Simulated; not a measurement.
# LaSi2Ir2: relaxation and properties, part 2 of 3

This session takes LaSi2Ir2 and sets out to relax cell and atoms and compute bands, density of states and charges.

DFT LDA, scalar-relativistic, plane waves, PAW. The steps go on from the part before.

### Step 3. Relaxing cell and atoms

Contents of input.yaml:

```yaml
crystal:
  lattice:
    - [-2.047, 2.047, 5.124]
    - [2.047, -2.047, 5.124]
    - [2.047, 2.047, -5.124]
  atoms:
    - { symbol: La, position: [0.0, 0.0, 0.0] }
    - { symbol: Si, position: [0.373, 0.373, 0.0] }
    - { symbol: Si, position: [0.627, 0.627, 0.0] }
    - { symbol: Ir, position: [0.75, 0.25, 0.5] }
    - { symbol: Ir, position: [0.25, 0.75, 0.5] }
basis:
  ecutwfc: 420
kpoints:
  mp_grid: { grid: [12, 12, 12] }
hamiltonian:
  xc: lda
scf:
  occupations: { method: gaussian, width: 0.1 }
output:
  forces: true
  stress: true
  eigenvalues: true
  write_density: true
  write_potential: true
  elf: true
  volumetric_format: npy
relax:
  adjacent_minimum: "off"
  f_tol: 0.005
  max_steps: 80
  cell: { stress_tol: 0.05 }
```

On the command line:

```console
$ dft run input.yaml --threads 2 --pin off --max-ram 5120MiB --backend cpu --events-out ev --progress --plain --runs-dir out
```

The log of the run:

```text
Warning: RAYON_NUM_THREADS=2 ignored (pool sized by the plan → 2); use --threads N
Engine: dft, x86_64-unknown-linux-gnu
Pseudopotentials: kind: paw
Pseudopotential: La, paw, valence charge 11, recommended cutoff 420 eV (normal), La.paw
Pseudopotential: Si, paw, valence charge 4, recommended cutoff 420 eV (normal), Si.paw
Pseudopotential: Ir, paw, valence charge 17, recommended cutoff 420 eV (normal), Ir.paw
Functional definition: SPW92
  exchange = slater_x
  correlation = pw_c
Crystal: 5 atoms, lattice volume = 85.883 Å³
Basis set: ecut = 420 eV, 1677 PW (Γ)
Bands: 32, of which v1, the nominal top of the filled ones, is band 27 counted from 1 (26 counted from 0)
Symmetry: 16 space group operations
Space group: I4/mmm (ITA 139), of the structure as read, at distance tolerance 4.4e-5 Å
k-points: 163 of 1728
Non-local potential: La, projectors of the file, l = 0: 3, l = 1: 2, l = 2: 2, l = 3: 3
Non-local potential: Si, projectors of the file, l = 0: 2, l = 1: 2, l = 2: 2
Non-local potential: Ir, projectors of the file, l = 0: 3, l = 1: 2, l = 2: 2, l = 3: 1
PAW form: soft (Blöchl's): semilocal exchange-correlation on the pseudo side does not see the compensation charge
PAW frozen core: La, regenerated for the run's functional, and the local potential with it (the file was generated under x = pbe(κ = 0.804, μ = 0.2195149727645171), c = pbe(β = 0.06672455060314922))
PAW frozen core: Si, regenerated for the run's functional, and the local potential with it (the file was generated under x = pbe(κ = 0.804, μ = 0.2195149727645171), c = pbe(β = 0.06672455060314922))
PAW frozen core: Ir, regenerated for the run's functional, and the local potential with it (the file was generated under x = pbe(κ = 0.804, μ = 0.2195149727645171), c = pbe(β = 0.06672455060314922))
PAW one-centre angular grid: La, 590 points (default); XC on 64 Gauss nodes
PAW one-centre angular grid: Si, 110 points (default); XC on 64 Gauss nodes
PAW one-centre angular grid: Ir, 590 points (default); XC on 64 Gauss nodes
Initial density: superposition of atomic densities (neutral atoms: chi_scale 0, normalization atom), corrected by the library's trained network
Initial wavefunctions: pseudopotential atomic-orbital guess
Functional: x = slater, c = lda
SCF iter   1: F=—  HF=-30625.594977 eV  |F-HF|=—  |Δ(HF+E_count)|=         —  Δρ=5.55e-3  dr2=2.55e-2  ethr=1.77e-3  ⟨swp⟩=5.5  Hψ=19903  notcnv=0
preconditioner: auto → Kerker (q_TF=auto, 2.517 Å⁻¹)  [metal: Δε(μ)=0.020 eV  Ē_g=7.981 eV  σ=0.100 eV  W_gap=0.11  n_scr=32 (ndim 8)  ℏωp=23.7 eV  f_vac=0.000  D(μ)=1.95/eV (n_scr^D=10)]
SCF iter   2: F=—  HF=-30625.590775 eV  |F-HF|=—  |Δ(HF+E_count)|=   4.20e-3  Δρ=2.75e-3  dr2=3.59e-3  ethr=4.80e-5  ⟨swp⟩=2.1  Hψ=11560  notcnv=0  defer=150
SCF iter   3: F=—  HF=-30625.590104 eV  |F-HF|=—  |Δ(HF+E_count)|=   6.70e-4  Δρ=9.81e-4  dr2=7.60e-4  ethr=6.77e-6  ⟨swp⟩=2.2  Hψ=7762  notcnv=0  defer=150
SCF iter   4: F=—  HF=-30625.589963 eV  |F-HF|=—  |Δ(HF+E_count)|=   1.41e-4  Δρ=1.82e-4  dr2=3.37e-5  ethr=1.43e-6  ⟨swp⟩=2.4  Hψ=8275  notcnv=0  defer=150
SCF iter   5: F=—  HF=-30625.589955 eV  |F-HF|=—  |Δ(HF+E_count)|=   7.88e-6  Δρ=3.25e-5  dr2=9.26e-7  ethr=6.36e-8  ⟨swp⟩=2.0  Hψ=8410  notcnv=0  defer=150
SCF iter   6: F=-30625.589955 eV  HF=-30625.589955 eV  |F-HF|=2.51e-8  |Δ(HF+E_count)|=   1.11e-7  Δρ=5.86e-6  dr2=4.17e-8  ethr=1.89e-10  ⟨swp⟩=14.6  Hψ=44717  notcnv=0
SCF 1 converged in 6 iterations: F = -30625.589955 eV  dr2 = 4.17e-8
  Residual-converged pass: ⟨swp⟩=1.0  Hψ=5872  notcnv=0  max |occ|·‖R‖ = 7.0e-9 eV (tolerance 1.0e-8 eV)  dr2=4.17e-8  dr2_onsite=8.37e-10  max |Δocc| = 1.5e-10
relax step   1: F+E_penalty+E_count = -30625.58995498 eV  Δ(F+E_penalty+E_count) = +0.000e0 eV  max|allowed force component| = 1.362e-1 eV/Å  Δτ_max = 0.0000 Å  P = -2.600 GPa  Ω = 85.883 Å³  (6 SCF iters, dr2 threshold 1.00e-7 eV, accepted)
Crystal: 5 atoms, lattice volume = 83.922 Å³
Basis set: ecut = 420 eV, 1653 PW (Γ)
Initial density: handed on by an earlier stage of this run
Initial wavefunctions: those handed on with the density
iter 1 solved again at ethr=3.55e-5 eV; its pass at ethr=3.10e-3 eV (dr2=1.88e-2 eV) is discarded
SCF iter   1: F=—  HF=-30625.598528 eV  |F-HF|=—  |Δ(HF+E_count)|=         —  Δρ=3.00e-3  dr2=1.83e-2  ethr=3.55e-5  ⟨swp⟩=1.1  Hψ=29597  notcnv=0
preconditioner: auto → Kerker (q_TF=auto, 2.527 Å⁻¹)  [metal: Δε(μ)=0.017 eV  Ē_g=8.089 eV  σ=0.100 eV  W_gap=0.09  n_scr=32 (ndim 8)  ℏωp=24.0 eV  f_vac=0.000  D(μ)=1.98/eV (n_scr^D=10)]
SCF iter   2: F=—  HF=-30625.595425 eV  |F-HF|=—  |Δ(HF+E_count)|=   3.10e-3  Δρ=8.44e-4  dr2=1.28e-3  ethr=3.45e-5  ⟨swp⟩=2.0  Hψ=7265  notcnv=0
SCF iter   3: F=—  HF=-30625.595220 eV  |F-HF|=—  |Δ(HF+E_count)|=   2.06e-4  Δρ=4.47e-4  dr2=3.58e-4  ethr=2.42e-6  ⟨swp⟩=1.9  Hψ=5939  notcnv=0
SCF iter   4: F=—  HF=-30625.595127 eV  |F-HF|=—  |Δ(HF+E_count)|=   9.25e-5  Δρ=8.08e-5  dr2=1.27e-5  ethr=6.76e-7  ⟨swp⟩=2.0  Hψ=7813  notcnv=0
SCF iter   5: F=-30625.595123 eV  HF=-30625.595124 eV  |F-HF|=1.83e-7  |Δ(HF+E_count)|=   3.30e-6  Δρ=1.31e-5  dr2=2.83e-7  ethr=9.43e-10  ⟨swp⟩=11.1  Hψ=49310  notcnv=0
SCF 2 converged in 5 iterations: F = -30625.595123 eV  dr2 = 2.83e-7
  Residual-converged pass: ⟨swp⟩=1.0  Hψ=5872  notcnv=0  max |occ|·‖R‖ = 7.1e-9 eV (tolerance 1.0e-8 eV)  dr2=2.83e-7  dr2_onsite=1.04e-8  max |Δocc| = 1.7e-10
relax step   2: F+E_penalty+E_count = -30625.59512349 eV  Δ(F+E_penalty+E_count) = -5.169e-3 eV  max|allowed force component| = 1.818e-2 eV/Å  Δτ_max = 0.0066 Å  P = +1.716 GPa  Ω = 83.922 Å³  energy of the carried Pulay correction = +4.479e-4 eV  (5 SCF iters, dr2 threshold 5.00e-7 eV, accepted)
Crystal: 5 atoms, lattice volume = 84.712 Å³
Basis set: ecut = 420 eV, 1661 PW (Γ)
iter 1 solved again at ethr=5.21e-6 eV; its pass at ethr=3.10e-3 eV (dr2=2.76e-3 eV) is discarded
SCF iter   1: F=—  HF=-30625.600237 eV  |F-HF|=—  |Δ(HF+E_count)|=         —  Δρ=1.30e-3  dr2=3.21e-3  ethr=5.21e-6  ⟨swp⟩=2.1  Hψ=29693  notcnv=0
preconditioner: auto → Kerker (q_TF=auto, 2.523 Å⁻¹)  [metal: Δε(μ)=0.013 eV  Ē_g=8.085 eV  σ=0.100 eV  W_gap=0.07  n_scr=32 (ndim 8)  ℏωp=23.9 eV  f_vac=0.000  D(μ)=1.96/eV (n_scr^D=10)]
SCF iter   2: F=—  HF=-30625.599694 eV  |F-HF|=—  |Δ(HF+E_count)|=   5.43e-4  Δρ=4.01e-4  dr2=2.33e-4  ethr=5.21e-6  ⟨swp⟩=2.0  Hψ=6966  notcnv=0
SCF iter   3: F=—  HF=-30625.599647 eV  |F-HF|=—  |Δ(HF+E_count)|=   4.66e-5  Δρ=1.96e-4  dr2=6.73e-5  ethr=4.39e-7  ⟨swp⟩=1.7  Hψ=7256  notcnv=0
SCF iter   4: F=—  HF=-30625.599629 eV  |F-HF|=—  |Δ(HF+E_count)|=   1.86e-5  Δρ=3.77e-5  dr2=3.03e-6  ethr=1.27e-7  ⟨swp⟩=2.0  Hψ=8270  notcnv=0
SCF iter   5: F=-30625.599628 eV  HF=-30625.599628 eV  |F-HF|=1.43e-7  |Δ(HF+E_count)|=   9.25e-7  Δρ=1.37e-5  dr2=1.78e-7  ethr=9.43e-10  ⟨swp⟩=12.2  Hψ=48142  notcnv=0
SCF 3 converged in 5 iterations: F = -30625.599628 eV  dr2 = 1.78e-7
  Residual-converged pass: ⟨swp⟩=1.1  Hψ=5880  notcnv=0  max |occ|·‖R‖ = 7.1e-9 eV (tolerance 1.0e-8 eV)  dr2=1.78e-7  dr2_onsite=1.06e-8  max |Δocc| = 6.4e-10
relax step   3: F+E_penalty+E_count = -30625.59962761 eV  Δ(F+E_penalty+E_count) = -4.504e-3 eV  max|allowed force component| = 3.921e-3 eV/Å  Δτ_max = 0.0053 Å  P = -0.032 GPa  Ω = 84.712 Å³  energy of the carried Pulay correction = +2.663e-4 eV  (5 SCF iters, dr2 threshold 5.00e-7 eV, accepted)
iter 1 solved again at ethr=5.95e-9 eV; its pass at ethr=3.10e-3 eV (dr2=3.15e-6 eV) is discarded
SCF iter   1: F=—  HF=-30625.599672 eV  |F-HF|=—  |Δ(HF+E_count)|=         —  Δρ=7.27e-5  dr2=4.20e-6  ethr=5.95e-9  ⟨swp⟩=3.2  Hψ=33407  notcnv=0
preconditioner: auto → Kerker (q_TF=auto, 2.523 Å⁻¹)  [metal: Δε(μ)=0.012 eV  Ē_g=8.075 eV  σ=0.100 eV  W_gap=0.07  n_scr=32 (ndim 8)  ℏωp=23.9 eV  f_vac=0.000  D(μ)=1.97/eV (n_scr^D=10)]
SCF iter   2: F=—  HF=-30625.599671 eV  |F-HF|=—  |Δ(HF+E_count)|=   9.66e-7  Δρ=3.81e-5  dr2=1.17e-6  ethr=5.95e-9  ⟨swp⟩=2.4  Hψ=7442  notcnv=0
SCF iter   3: F=—  HF=-30625.599670 eV  |F-HF|=—  |Δ(HF+E_count)|=   4.12e-7  Δρ=9.31e-6  dr2=1.31e-7  ethr=2.21e-9  ⟨swp⟩=2.0  Hψ=7337  notcnv=0
SCF iter   4: F=-30625.599670 eV  HF=-30625.599670 eV  |F-HF|=2.37e-9  |Δ(HF+E_count)|=   2.76e-8  Δρ=2.66e-6  dr2=4.86e-9  ethr=6.33e-11  ⟨swp⟩=8.6  Hψ=36329  notcnv=0
SCF 4 converged in 4 iterations: F = -30625.599670 eV  dr2 = 4.86e-9
relax step   4: F+E_penalty+E_count = -30625.59967036 eV  Δ(F+E_penalty+E_count) = -4.275e-5 eV  max|allowed force component| = 1.111e-2 eV/Å  Δτ_max = 0.0001 Å  P = -0.018 GPa  Ω = 84.712 Å³  energy of the carried Pulay correction = +2.663e-4 eV  (4 SCF iters, dr2 threshold 3.36e-8 eV, accepted)
Crystal: 5 atoms, lattice volume = 84.722 Å³
iter 1 solved again at ethr=1.23e-8 eV; its pass at ethr=3.10e-3 eV (dr2=6.53e-6 eV) is discarded
SCF iter   1: F=—  HF=-30625.599679 eV  |F-HF|=—  |Δ(HF+E_count)|=         —  Δρ=5.82e-5  dr2=6.05e-6  ethr=1.23e-8  ⟨swp⟩=2.5  Hψ=28722  notcnv=0
preconditioner: auto → Kerker (q_TF=auto, 2.523 Å⁻¹)  [metal: Δε(μ)=0.014 eV  Ē_g=8.076 eV  σ=0.100 eV  W_gap=0.08  n_scr=32 (ndim 8)  ℏωp=23.9 eV  f_vac=0.000  D(μ)=1.96/eV (n_scr^D=10)]
SCF iter   2: F=—  HF=-30625.599678 eV  |F-HF|=—  |Δ(HF+E_count)|=   9.79e-7  Δρ=3.04e-5  dr2=1.27e-6  ethr=1.14e-8  ⟨swp⟩=2.1  Hψ=6902  notcnv=0
SCF iter   3: F=—  HF=-30625.599677 eV  |F-HF|=—  |Δ(HF+E_count)|=   3.49e-7  Δρ=1.09e-5  dr2=2.66e-7  ethr=2.39e-9  ⟨swp⟩=2.1  Hψ=8041  notcnv=0
SCF iter   4: F=-30625.599677 eV  HF=-30625.599677 eV  |F-HF|=2.19e-9  |Δ(HF+E_count)|=   6.52e-8  Δρ=2.10e-6  dr2=3.68e-9  ethr=1.46e-11  ⟨swp⟩=7.1  Hψ=37031  notcnv=0
SCF 5 converged in 4 iterations: F = -30625.599677 eV  dr2 = 3.68e-9
relax step   5: F+E_penalty+E_count = -30625.59967726 eV  Δ(F+E_penalty+E_count) = -6.897e-6 eV  max|allowed force component| = 2.590e-3 eV/Å  Δτ_max = 0.0010 Å  P = +0.003 GPa  Ω = 84.722 Å³  energy of the carried Pulay correction = +2.640e-4 eV  (4 SCF iters, dr2 threshold 7.72e-9 eV, accepted)
Initial wavefunctions: pseudopotential atomic-orbital guess (no wavefunctions were taken with the density)
iter 1 solved again at ethr=1.90e-7 eV; its pass at ethr=3.10e-3 eV (dr2=1.01e-4 eV) is discarded
SCF iter   1: F=—  HF=-30625.599426 eV  |F-HF|=—  |Δ(HF+E_count)|=         —  Δρ=1.96e-5  dr2=5.34e-8  ethr=1.90e-7  ⟨swp⟩=3.9  Hψ=37497  notcnv=0
eigensolver tolerance schedule: the retry pair's looser diagonalisation over-reported the residual by 1881.49 of it (diagonalisation noise at 0.13 of the residual, at the tolerance the schedule requests for it); recorded, not acted on — ethr = c·dr2/N_el stays at c = 1.0e-1
preconditioner: auto → Kerker (q_TF=auto, 2.523 Å⁻¹)  [metal: Δε(μ)=0.014 eV  Ē_g=8.075 eV  σ=0.100 eV  W_gap=0.08  n_scr=32 (ndim 8)  ℏωp=23.9 eV  f_vac=0.000  D(μ)=1.96/eV (n_scr^D=10)]
SCF iter   2: F=—  HF=-30625.599422 eV  |F-HF|=—  |Δ(HF+E_count)|=   3.67e-6  Δρ=1.03e-5  dr2=1.40e-8  ethr=1.01e-10  ⟨swp⟩=3.0  Hψ=10113  notcnv=0
SCF iter   3: F=—  HF=-30625.599422 eV  |F-HF|=—  |Δ(HF+E_count)|=  8.11e-10  Δρ=8.58e-7  dr2=1.11e-9  ethr=2.64e-11  ⟨swp⟩=3.0  Hψ=9501  notcnv=0
SCF iter   4: F=—  HF=-30625.599422 eV  |F-HF|=—  |Δ(HF+E_count)|=  1.24e-10  Δρ=2.22e-7  dr2=8.18e-11  ethr=2.09e-12  ⟨swp⟩=2.0  Hψ=8122  notcnv=0
SCF iter   5: F=-30625.599422 eV  HF=-30625.599422 eV  |F-HF|=7.28e-12  |Δ(HF+E_count)|=  1.82e-11  Δρ=5.17e-8  dr2=3.89e-12  ethr=1.00e-12  ⟨swp⟩=7.9  Hψ=29435  notcnv=0
SCF 6 converged in 5 iterations: F = -30625.599422 eV  dr2 = 3.89e-12
relax step   6: F+E_penalty+E_count = -30625.59942185 eV  Δ(F+E_penalty+E_count) = +2.554e-4 eV  max|allowed force component| = 2.647e-3 eV/Å  Δτ_max = 0.0000 Å  P = +0.003 GPa  Ω = 84.722 Å³  stress off target by 4.03e-3 GPa  SCF on the basis re-selected at this cell (its energy is not comparable with the rows above)  (5 SCF iters)
basis re-selected at this cell: Δ(F+E_penalty+E_count) = +2.554e-4 eV, ΔP = -0.000 GPa vs the last step (what re-selecting the basis moved, of the pressure what is left beyond the Pulay correction that the steps carried, after the strain that the cell walked since its last selection, with what the two solves' SCF thresholds leave and, on support functions, any second-order correction that the steps lacked; it is no measure of the basis error at this ecutwfc). This SCF's stress stands 4.03e-3 GPa from its target on what of the cell is left free (relax.cell.stress_tol is 5.00e-2 GPa) and its largest allowed force component is 2.65e-3 eV/Å (relax.f_tol is 5.00e-3 eV/Å): within both
SCF converged after 5 iterations
Free energy (F): -30625.599422 eV
Harris-Foulkes:  -30625.599422 eV  (|F-HF|=7.28e-12)
Internal energy: -30625.589619 eV  (E = F + TS)
E sigma→0 (E₀):  -30625.594520 eV
Entropy (-TS):   -0.009803 eV (-1.961 meV/atom)
Fermi energy:    16.713479 eV
--- Per-component energies (eV) ---
  E_band       = -362.743813
  E_kinetic    = 1534.211208
  E_local      = -4250.949558  (includes V_loc(G=0)·N_el)
  E_nonlocal   = 311.603529
  E_hartree    = 1721.757657
  E_xc         = -787.734760
  E_vxc        = -850.455799  (∫ρ·V_xc dr)
  E_paw        = -24123.686301  (= ΣΔE_a)
  E_vpaw       = -550.668578  (= ΣTr[D̂ρ^β])
  E_aug_tail   = 0.000123  (compensation charges beyond the density's cutoff)
  E_ewald      = -5032.106097
  E_core_change = 1.314582  (= ΣΔE_core)
  E_smearing   = -0.009803  (= −TS)
  E_closure    = 0.000000  (closes the sum)
  Σ components = -30625.599422   (vs F -30625.599422, Δ=0.00e0)
--- Forces (eV/Å), atoms counted from 1 ---
  atom   1  La    -0.00000000     0.00000000     0.00000000
  atom   2  Si     0.00000000     0.00000000     0.00264679
  atom   3  Si    -0.00000000     0.00000000    -0.00264679
  atom   4  Ir     0.00000000     0.00000000     0.00000000
  atom   5  Ir     0.00000000     0.00000000     0.00000000
  max |Σ_I F_I| component: 1.39e-17 eV/Å
--- Stress (GPa, compression-positive) ---
        0.004028       0.000000       0.000000
        0.000000       0.004028       0.000000
        0.000000       0.000000       0.000539
  P = ⅓ Tr σ = 0.0029 GPa (0.029 kbar)
--- Band table (eV; the first three rows and the last of 163) ---
  k-point 0: bands = ["-75.8023", "-75.7830", "-32.8113", "-32.8113", "-32.6006", "-32.6006", "-32.5372", "-32.4901", "-15.3826", "0.7105", "0.9146", "0.9146", "5.1923", "8.0008", "9.7684", "11.1220", "11.5798", "11.5798", "13.7706", "13.8056", "13.8056", "14.0159", "14.6035", "15.4404", "15.4404", "15.4816", "15.8951", "17.2364", "18.1901", "18.1901", "19.1899", "19.2650"]
  k-point 1: bands = ["-75.8017", "-75.7836", "-32.8131", "-32.7960", "-32.6167", "-32.5992", "-32.5355", "-32.4917", "-15.3783", "0.7179", "0.8557", "0.8876", "5.3812", "8.0574", "9.9214", "11.1032", "11.5548", "11.6878", "13.1462", "13.3309", "14.1251", "14.3764", "14.5891", "15.1669", "15.3034", "15.4615", "15.9289", "17.3792", "17.7238", "18.3358", "19.2082", "19.2846"]
  k-point 2: bands = ["-75.7999", "-75.7854", "-32.8180", "-32.7542", "-32.6607", "-32.5955", "-32.5311", "-32.4958", "-15.3666", "0.7225", "0.7378", "0.8150", "5.8787", "8.2071", "10.1645", "11.0271", "11.7320", "11.9960", "12.3788", "12.6471", "14.0870", "14.4495", "14.5951", "14.7267", "14.8732", "15.6224", "16.0487", "17.1008", "17.5930", "18.6563", "19.2388", "19.3462"]
  k-point 162: bands = ["-75.8023", "-75.7830", "-32.8113", "-32.8113", "-32.6006", "-32.6006", "-32.5374", "-32.4901", "-15.3767", "0.4811", "0.9346", "0.9346", "6.4658", "6.8329", "10.2911", "11.1474", "11.2179", "11.2179", "12.3191", "12.9629", "13.5301", "13.5301", "15.5748", "16.3652", "16.4336", "16.4336", "17.2362", "18.3433", "18.7426", "18.9815", "18.9822", "18.9822"]
--- Relaxed structure (5 steps of the walk, 5 accepted, 1 SCFs on fresh bases) ---
  F+E_penalty+E_count = -30625.59942185 eV   max|allowed force component| = 2.647e-3 eV/Å   (the final SCF, on the basis selected at the relaxed cell)
  cell:  # Å, volume = 84.7216 Å³
    - [-2.0379205897430146, 2.0379205897430146, 5.099873548541858]
    - [2.0379205897430146, -2.0379205897430146, 5.099873548541858]
    - [2.0379205897430146, 2.0379205897430146, -5.099873548541858]
  atoms:
    - { symbol: La, position: [5.078230316091345e-20, 5.078230316091344e-20, -1.6718550235515263e-34] }
    - { symbol: Si, position: [0.37304012788307095, 0.37304012788307095, -3.509462215848214e-34] }
    - { symbol: Si, position: [0.6269598721169289, 0.6269598721169289, -4.367624774650767e-34] }
    - { symbol: Ir, position: [0.7499999999999998, 0.25, 0.49999999999999994] }
    - { symbol: Ir, position: [0.25, 0.7499999999999998, 0.49999999999999994] }
```

Wall time 70 s (2 threads of Intel Xeon Platinum 8488C (Sapphire Rapids), shared host); peak memory 0.73 GiB.

Relaxation path:

```
step  energy from step 1 (eV/cell)  largest force component (eV/Å)  pressure (GPa)  volume (Å³)
   1                        0.0000                          0.1362           -2.60        85.88
   2                       -0.0052                          0.0182            1.72        83.92
   3                       -0.0097                          0.0039           -0.03        84.71
   4                       -0.0097                          0.0111           -0.02        84.71
   5                       -0.0097                          0.0026            0.00        84.72
   6                       -0.0095                          0.0026            0.00        84.72
```

Step 1 is the start. Step 6 repeats the geometry before it on a plane-wave basis chosen anew for that cell, so its energy need not be comparable with the rows above.

Lengths and angles in the start's conventional setting:

|  | before | after | change |
| --- | --- | --- | --- |
| a (Å) | 4.094 | 4.076 | -0.4 % |
| b (Å) | 4.094 | 4.076 | -0.4 % |
| c (Å) | 10.248 | 10.200 | -0.5 % |
| volume (Å³/atom) | 17.18 | 16.94 | -1.4 % |
| shortest distance (Å) | 2.404 | 2.393 | -0.4 % |
| space group (0.01 Å) | I4/mmm | I4/mmm | same |

The run keeps the 16 symmetry operations of the start, so it could not have lowered the symmetry.

Axes a, b and c in the maps are those of this run's conventional cell (a, b, c = 4.076, 4.076, 10.200 Å).

Density in a lattice plane of the grid's cell (edges 4.08 and 10.20 Å, at 0.000 of the third edge), which holds La and Si and Ir.

Ten even steps from ' ' (0.08 e/Å³) to '@' (9.01 e/Å³):
```
....              ..
                    
                    
        ==**==      
      ::%%@@%%::    
      ..==**==..    
                    
                    
                    
                    
                    
                    
                    
      ..==**==..    
      ::%%@@%%::    
        ==**==      
                    
                    
....              ..
......          ....
```
Columns run along the first of these edges and rows up along the second, over one cell in 10 and 20 even steps from the bottom left corner. Atoms in the plane (fractional): La at (0.00, 0.00), Si at (0.00, 0.37), Si at (0.00, 0.63), Ir at (0.50, 0.75), Ir at (0.50, 0.25).

ELF in the same plane.

Values, 12 rows by 6 columns:
```
0.82 0.61 0.18 0.38 0.18 0.61
0.07 0.19 0.34 0.44 0.34 0.19
0.31 0.34 0.63 0.29 0.63 0.34
0.18 0.63 0.40 0.44 0.40 0.63
0.39 0.60 0.51 0.38 0.51 0.60
0.85 0.65 0.23 0.12 0.23 0.65
0.39 0.60 0.51 0.38 0.51 0.60
0.18 0.63 0.40 0.44 0.40 0.63
0.31 0.34 0.63 0.29 0.63 0.34
0.07 0.19 0.34 0.44 0.34 0.19
0.82 0.61 0.18 0.38 0.18 0.61
0.02 0.79 0.25 0.12 0.25 0.79
```
Columns run along the first of these edges and rows up along the second, over one cell in 6 and 12 even steps from the bottom left corner. Atoms in the plane (fractional): La at (0.00, 0.00), Si at (0.00, 0.37), Si at (0.00, 0.63), Ir at (0.50, 0.75), Ir at (0.50, 0.25).

Both are smooth fields of the valence electrons: close to the nuclei they are not physical.

The highest ELF values outside the cores: 0.85 on the Si–Si line, 1.1 Å from Si; 0.70 on the Si–Ir line, 0.9 Å from Si; 0.69 beside Si, off the lines to its neighbours, 1.0 Å from Si.

(Part 2 of 3 ends here.)
